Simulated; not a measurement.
# GePH2 (doublet): one geometry, many settings at a displaced geometry (v1)

What do other methods and options give for GePH2 (doublet) at this geometry, and how long do they take?

Computed with an electronic-structure code, Gaussian basis. Level: the settings change from run to run.

19 further runs of the same task are left out: 8 that didn't finish, 11 set aside as unsound or not needed.

### Step 1. The geometry

The geometry is a PBE0/def2-TZVP stationary point (not a proven minimum) with its atoms shifted at random (size 0.040 Å). No spin-orbit coupling is included. The filled d shell of Ge may be among the frozen orbitals whatever the setting's name suggests; the logs give the count.

4 atoms, charge 0, spin multiplicity 2.

Atoms are counted from 1 here; the program's logs count them from 0.

Bond lengths: Ge1–P2 2.146 Å, Ge1–H3 1.574 Å, P2–H4 1.429 Å. Angles: P2–Ge1–H3 114.7°, Ge1–P2–H4 96.6°.

### Step 2. BCCD/STO-3G

The input, in.yaml:

```yaml
crystal:
  periodic: [false, false, false]
  atoms:
    - {symbol: Ge, position_ang: [0.000326, -0.051713, 0.642936]}
    - {symbol: P, position_ang: [-0.000508, 0.120007, -1.496070]}
    - {symbol: H, position_ang: [0.047456, 1.319731, 1.413312]}
    - {symbol: H, position_ang: [-0.055320, -1.280697, -1.774398]}
basis:
  gaussian: {orbitals: STO-3G}
magnetization: {spin_polarized: true, initial_magnetization: 1}
hamiltonian: {xc: {name: B3LYP}}
correlation: {method: bccd, electrons: all, diis_vectors: 4}
```

Started as:

```sh
$ dft run in.yaml --threads 1 --pin off --events-out ev --progress --plain --max-ram 2393MiB
```

The program printed (excerpt; [...] marks lines left out):

```text
Functional definition: B3LYP
  name "B3LYP"
  cite "Stephens, Devlin, Chabalowski & Frisch, J. Phys. Chem. 98, 11623 (1994) doi:10.1021/j100096a001"
  cite "Becke, Phys. Rev. A 38, 3098 (1988) doi:10.1103/PhysRevA.38.3098"
  cite "Lee, Yang & Parr, Phys. Rev. B 37, 785 (1988) doi:10.1103/PhysRevB.37.785"
  cite "Vosko, Wilk & Nusair, Can. J. Phys. 58, 1200 (1980) doi:10.1139/p80-159"
[...]
297 factors; integrals over basis functions are off by at most 1.7e-5 eV
[...]
mean field -65079.51625885 eV, -2391.6281100324 hartree, gradient 7.0e-6 eV, S^2 0.769310; 6 other end points of the search recorded, 0 dependent functions left out
reference -65026.38215976 eV, -2389.6754679062 hartree; 25, 24 occupied and 4, 5 virtual orbitals, 297 factors
second order -3.11776369 eV of doubles, -0.85848832 eV of singles
cycle   1  -4.10442853 eV  change   -2.5e-1 eV  update   9.9e-2
[...]
cycle  17  -4.55380893 eV  change    9.5e-6 eV  update   4.1e-5
WARN: these amplitudes may be one of several solutions (largest doubles amplitude 0.26, level shift 0.40 eV)
Total energy: -65030.93596868 eV, -2389.8428172975 hartree
```

It took 3 s on 1 thread of Intel Xeon 6975P-C, shared host.

From the report: ⟨S²⟩ of the determinant 0.769 (pure doublet: 0.75); correlation -4.5538 eV; largest double amplitude 0.26. The report flags that the cluster equations may have other roots.

### Step 3. CASSCF(7,7)/cc-pVDZ

The input, in.yaml:

```yaml
crystal:
  periodic: [false, false, false]
  atoms:
    - {symbol: Ge, position_ang: [0.000326, -0.051713, 0.642936]}
    - {symbol: P, position_ang: [-0.000508, 0.120007, -1.496070]}
    - {symbol: H, position_ang: [0.047456, 1.319731, 1.413312]}
    - {symbol: H, position_ang: [-0.055320, -1.280697, -1.774398]}
basis:
  gaussian: {orbitals: cc-pVDZ}
magnetization: {spin_polarized: false, initial_magnetization: 1}
correlation: {active_space: {window: {electrons: 7, orbitals: 7}, states: [{multiplicity: 2, weights: [0.5, 1]}]}}
scf: {lower_state_search: full}
output: {forces: true}
```

Launched as before.

The program printed (excerpt; [...] marks lines left out):

```text
Functional definition: HF
  name "HF"
  cite "Fock, Z. Phys. 61, 126 (1930) doi:10.1007/BF01340294"
  parent pbe
[...]
1087 factors; integrals over basis functions are off by at most 1.8e-7 eV
[...]
mean field -65774.75012450 eV, -2417.1774833483 hartree, gradient 9.3e-6 eV, S^2 0.750000; 9 other end points of the search recorded, 0 dependent functions left out
reference -65774.75012450 eV, -2417.1774833483 hartree; 25, 24 occupied and 30, 31 virtual orbitals, 1087 factors
state -65776.23637274 eV, -2417.2321019640 hartree
state -65775.30883693 eV, -2417.1980156517 hartree
[...]
Total energy: -65775.61801554 eV, -2417.2093777558 hartree
Atom 0 at     0.000326    -0.051713     0.642936 Å, force    -0.044034    -1.429546     3.297424 eV/Å
Atom 1 at    -0.000508     0.120007    -1.496070 Å, force     0.006393     0.628407    -3.191375 eV/Å
Atom 2 at     0.047456     1.319731     1.413312 Å, force     0.024465     0.618450    -0.342889 eV/Å
Atom 3 at    -0.055320    -1.280697    -1.774398 Å, force     0.013176     0.182689     0.236840 eV/Å
Dipole moment:    -0.001139    -0.048069     0.017807 e Å
```

Run time: 8.5 s. Hardware: 1 thread of Intel Xeon 6975P-C, shared host.

From the report: 1,225 determinants; active occupations (of the averaged states) 1.98, 1.97, 1.62, 1.28, 0.10, 0.03, 0.03.

### Step 4. CCSDT/cc-pVDZ

The input, in.yaml:

```yaml
crystal:
  periodic: [false, false, false]
  atoms:
    - {symbol: Ge, position_ang: [0.000326, -0.051713, 0.642936]}
    - {symbol: P, position_ang: [-0.000508, 0.120007, -1.496070]}
    - {symbol: H, position_ang: [0.047456, 1.319731, 1.413312]}
    - {symbol: H, position_ang: [-0.055320, -1.280697, -1.774398]}
basis:
  gaussian: {orbitals: cc-pVDZ}
magnetization: {spin_polarized: true, initial_magnetization: 1}
hamiltonian: {xc: {name: B3LYP}}
correlation: {method: ccsdt, electrons: outside_noble_gas}
scf: {omitted_lower_state_checks: [cluster_reference]}
```

The command is unchanged.

The program printed (excerpt; [...] marks lines left out):

```text
Functional definition: B3LYP
  name "B3LYP"
  cite "Stephens, Devlin, Chabalowski & Frisch, J. Phys. Chem. 98, 11623 (1994) doi:10.1021/j100096a001"
  cite "Becke, Phys. Rev. A 38, 3098 (1988) doi:10.1103/PhysRevA.38.3098"
  cite "Lee, Yang & Parr, Phys. Rev. B 37, 785 (1988) doi:10.1103/PhysRevB.37.785"
  cite "Vosko, Wilk & Nusair, Can. J. Phys. 58, 1200 (1980) doi:10.1139/p80-159"
[...]
1087 factors; integrals over basis functions are off by at most 1.8e-7 eV
[...]
mean field -65838.90615220 eV, -2419.5351738801 hartree, gradient 5.0e-6 eV, S^2 0.755783; 5 other end points of the search recorded, 0 dependent functions left out
19 core orbitals not correlated: weight in the atoms' cores, before any rotation towards them, 0.999 or more for the frozen orbitals, at most 0.000 for the correlated occupied ones
reference -65774.27045331 eV, -2417.1598557574 hartree; 6, 5 occupied and 30, 31 virtual orbitals, 1087 factors
second order -5.73694223 eV of doubles, -0.26573573 eV of singles
cycle   1  -6.25331037 eV  change   -2.6e-1 eV  update   1.1e-1
[...]
cycle  21  -6.90645535 eV  change   -1.6e-7 eV  update   1.1e-6
Total energy: -65781.17690866 eV, -2417.4136633100 hartree
Checks for a lower state left out: cluster_reference
```

It took 13 s on 1 thread of Intel Xeon 6975P-C, shared host; peak memory 0.31 GiB.

From the report: ⟨S²⟩ of the determinant 0.756 (pure doublet: 0.75); correlation -6.9065 eV; T1 0.020; largest double amplitude 0.17. The orbitals are Kohn-Sham ones, so correlation energy and T1 don't compare with those on Hartree-Fock orbitals.

### Step 5. CCSDT(Q)/6-31G

The input, in.yaml:

```yaml
crystal:
  periodic: [false, false, false]
  atoms:
    - {symbol: Ge, position_ang: [0.000326, -0.051713, 0.642936]}
    - {symbol: P, position_ang: [-0.000508, 0.120007, -1.496070]}
    - {symbol: H, position_ang: [0.047456, 1.319731, 1.413312]}
    - {symbol: H, position_ang: [-0.055320, -1.280697, -1.774398]}
basis:
  gaussian: {orbitals: 6-31G}
magnetization: {spin_polarized: false, initial_magnetization: 1}
hamiltonian: {xc: {name: r2SCAN}}
correlation: {method: ccsdt_q, electrons: outside_noble_gas}
```

Launched as before.

The program printed (excerpt; [...] marks lines left out):

```text
Functional definition: r2SCAN
  name "r2SCAN"
  cite "Furness, Kaplan, Ning, Perdew & Sun, J. Phys. Chem. Lett. 11, 8208 (2020) doi:10.1021/acs.jpclett.0c02405"
  cite "Furness, Kaplan, Ning, Perdew & Sun, J. Phys. Chem. Lett. 11, 9248 (2020) doi:10.1021/acs.jpclett.0c03077"
  parent r2scan
[...]
819 factors; integrals over basis functions are off by at most 7.1e-8 eV
[...]
mean field -65825.75117751 eV, -2419.0517374768 hartree, gradient 4.1e-6 eV, S^2 0.750000; 4 other end points of the search recorded, 0 dependent functions left out
[...]
19 core orbitals not correlated: weight in the atoms' cores, before any rotation towards them, 0.998 or more for the frozen orbitals, at most 0.001 for the correlated occupied ones
reference -65764.27632363 eV, -2416.7925782659 hartree; 6, 5 occupied and 21, 22 virtual orbitals, 819 factors
second order -3.26766353 eV of doubles, -0.28127746 eV of singles
cycle   1  -3.67514904 eV  change   -1.4e-1 eV  update   1.1e-1
[...]
cycle  19  -4.12927393 eV  change   -2.7e-7 eV  update   6.2e-7
perturbative correction -0.01637185 eV, -0.0006016542 hartree
Total energy: -65768.42196941 eV, -2416.9449279382 hartree
```

Run time: 9.5 s. Hardware: 1 thread of Intel Xeon 6975P-C, shared host.

From the report: correlation -4.1456 eV; T1 0.024; largest double amplitude 0.17. The orbitals are Kohn-Sham ones, so correlation energy and T1 don't compare with those on Hartree-Fock orbitals.

### Step 6. CISDT/STO-3G

in.yaml: that of step 5 with these lines changed.

```diff
@@ -8,5 +8,6 @@
 basis:
-  gaussian: {orbitals: 6-31G}
+  gaussian: {orbitals: STO-3G}
 magnetization: {spin_polarized: false, initial_magnetization: 1}
-hamiltonian: {xc: {name: r2SCAN}}
-correlation: {method: ccsdt_q, electrons: outside_noble_gas}
+correlation: {active_space: {ras: {orbitals: [5, 1, 4], electrons: 11, max_holes: 3, max_particles: 3}, fixed_orbitals: true}}
+scf: {lower_state_search: off}
+output: {forces: true}
```

The command is unchanged.

The program printed (excerpt; [...] marks lines left out):

```text
Functional definition: HF
  name "HF"
  cite "Fock, Z. Phys. 61, 126 (1930) doi:10.1007/BF01340294"
  parent pbe
[...]
297 factors; integrals over basis functions are off by at most 1.7e-5 eV
[...]
mean field -65027.55349102 eV, -2389.7185135362 hartree, gradient 5.9e-6 eV, S^2 0.750000; 0 other end points of the search recorded, 0 dependent functions left out
reference -65027.55349102 eV, -2389.7185135362 hartree; 25, 24 occupied and 4, 5 virtual orbitals, 297 factors
state -65030.32134607 eV, -2389.8202303330 hartree
[...]
Total energy: -65030.32134607 eV, -2389.8202303330 hartree
Atom 0 at     0.000326    -0.051713     0.642936 Å, force     0.033846     1.303917    -0.866729 eV/Å
Atom 1 at    -0.000508     0.120007    -1.496070 Å, force    -0.018118    -0.501076     1.393029 eV/Å
Atom 2 at     0.047456     1.319731     1.413312 Å, force    -0.037615    -1.232676    -0.693310 eV/Å
Atom 3 at    -0.055320    -1.280697    -1.774398 Å, force     0.021887     0.429835     0.167010 eV/Å
Dipole moment:    -0.003145    -0.093462     0.114989 e Å
Checks for a lower state left out: starts, cluster_reference, orbital_swaps, neighbouring_geometries, increment
```

It took 0.39 s on 1 thread of Intel Xeon 6975P-C, shared host.

From the report: 7,310 determinants.

### Step 7. CCSD on ROHF/cc-pVDZ

The input, in.yaml:

```yaml
crystal:
  periodic: [false, false, false]
  atoms:
    - {symbol: Ge, position_ang: [0.000326, -0.051713, 0.642936]}
    - {symbol: P, position_ang: [-0.000508, 0.120007, -1.496070]}
    - {symbol: H, position_ang: [0.047456, 1.319731, 1.413312]}
    - {symbol: H, position_ang: [-0.055320, -1.280697, -1.774398]}
basis:
  gaussian: {orbitals: cc-pVDZ}
magnetization: {spin_polarized: false, initial_magnetization: 1}
correlation: {method: ccsd, electrons: valence, diis_vectors: 12}
```

Same command.

The program printed (excerpt; [...] marks lines left out):

```text
Functional definition: HF
  name "HF"
  cite "Fock, Z. Phys. 61, 126 (1930) doi:10.1007/BF01340294"
  parent pbe
[...]
609 factors; integrals over basis functions are off by at most 1.2e-3 eV
[...]
mean field -65774.75001042 eV, -2417.1774791561 hartree, gradient 3.9e-6 eV, S^2 0.750000; 6 other end points of the search recorded, 0 dependent functions left out
[...]
determinant -65774.75001042 eV, -2417.1774791561 hartree, with singles and doubles -65781.55599756 eV, -2417.4275945701 hartree
determinant -65774.18301477 eV, -2417.1566424502 hartree, with singles and doubles -65780.56503208 eV, -2417.3911772606 hartree
determinant -65771.85155776 eV, -2417.0709629855 hartree, with singles and doubles -65778.81609540 eV, -2417.3269050230 hartree
14 core orbitals not correlated: weight in the atoms' cores, before any rotation towards them, 1.000 or more for the frozen orbitals, at most 0.000 for the correlated occupied ones
reference -65774.75001042 eV, -2417.1774791561 hartree; 11, 10 occupied and 30, 31 virtual orbitals, 609 factors
second order -5.88735325 eV of doubles, -0.05709589 eV of singles
cycle   1  -6.80568909 eV  change    3.0e-4 eV  update   1.7e-3
[...]
cycle   8  -6.80628540 eV  change    5.3e-6 eV  update   8.3e-6
Total energy: -65781.55629582 eV, -2417.4276055309 hartree
```

It took 5.5 s on 1 thread of Intel Xeon 6975P-C, shared host.

From the report: correlation -6.8063 eV; T1 0.025; largest double amplitude 0.14.

### Step 8. The runs in one table

Where basis and cores are those of an earlier UCCSDT(Q)/cc-pVDZ run (-65781.4282 eV), and the state is the same kind, the miss against it is given. † marks a result that the program doubts.

| level | correlated | functions | energy (eV) | from UCCSDT(Q) (meV) | time |
| --- | --- | --- | --- | --- | --- |
| BCCD/STO-3G (on B3LYP orbitals) † | all | 29 | -65030.9360 |  | 3 s |
| CASSCF(7,7)/cc-pVDZ (mean of several states) |  | 55 | -65775.6180 |  | 8.5 s |
| CCSDT/cc-pVDZ (on B3LYP orbitals) | outside noble gas | 55 | -65781.1769 | 251.3 | 13 s |
| CCSDT(Q)/6-31G (on r2SCAN orbitals) | outside noble gas | 46 | -65768.4220 |  | 9.5 s |
| CISDT/STO-3G | outside noble gas | 29 | -65030.3213 |  | 0.39 s |
| CCSD on ROHF/cc-pVDZ | valence | 55 | -65781.5563 |  | 5.5 s |

### Step 9. Summary of results

| quantity | value |
| --- | --- |
| runs | 6 |
| quickest | CISDT/STO-3G, 0.39 s |
| slowest | CCSDT/cc-pVDZ (on B3LYP orbitals), 13 s |

**Reading.** Total energies in different bases, with other cores or another treatment of relativity can't be set against each other. CCSDT/cc-pVDZ (on B3LYP orbitals) took 33 times as long as CISDT/STO-3G; the jobs differ in more than the method. Cores frozen from Kohn-Sham orbitals shift the total energy.
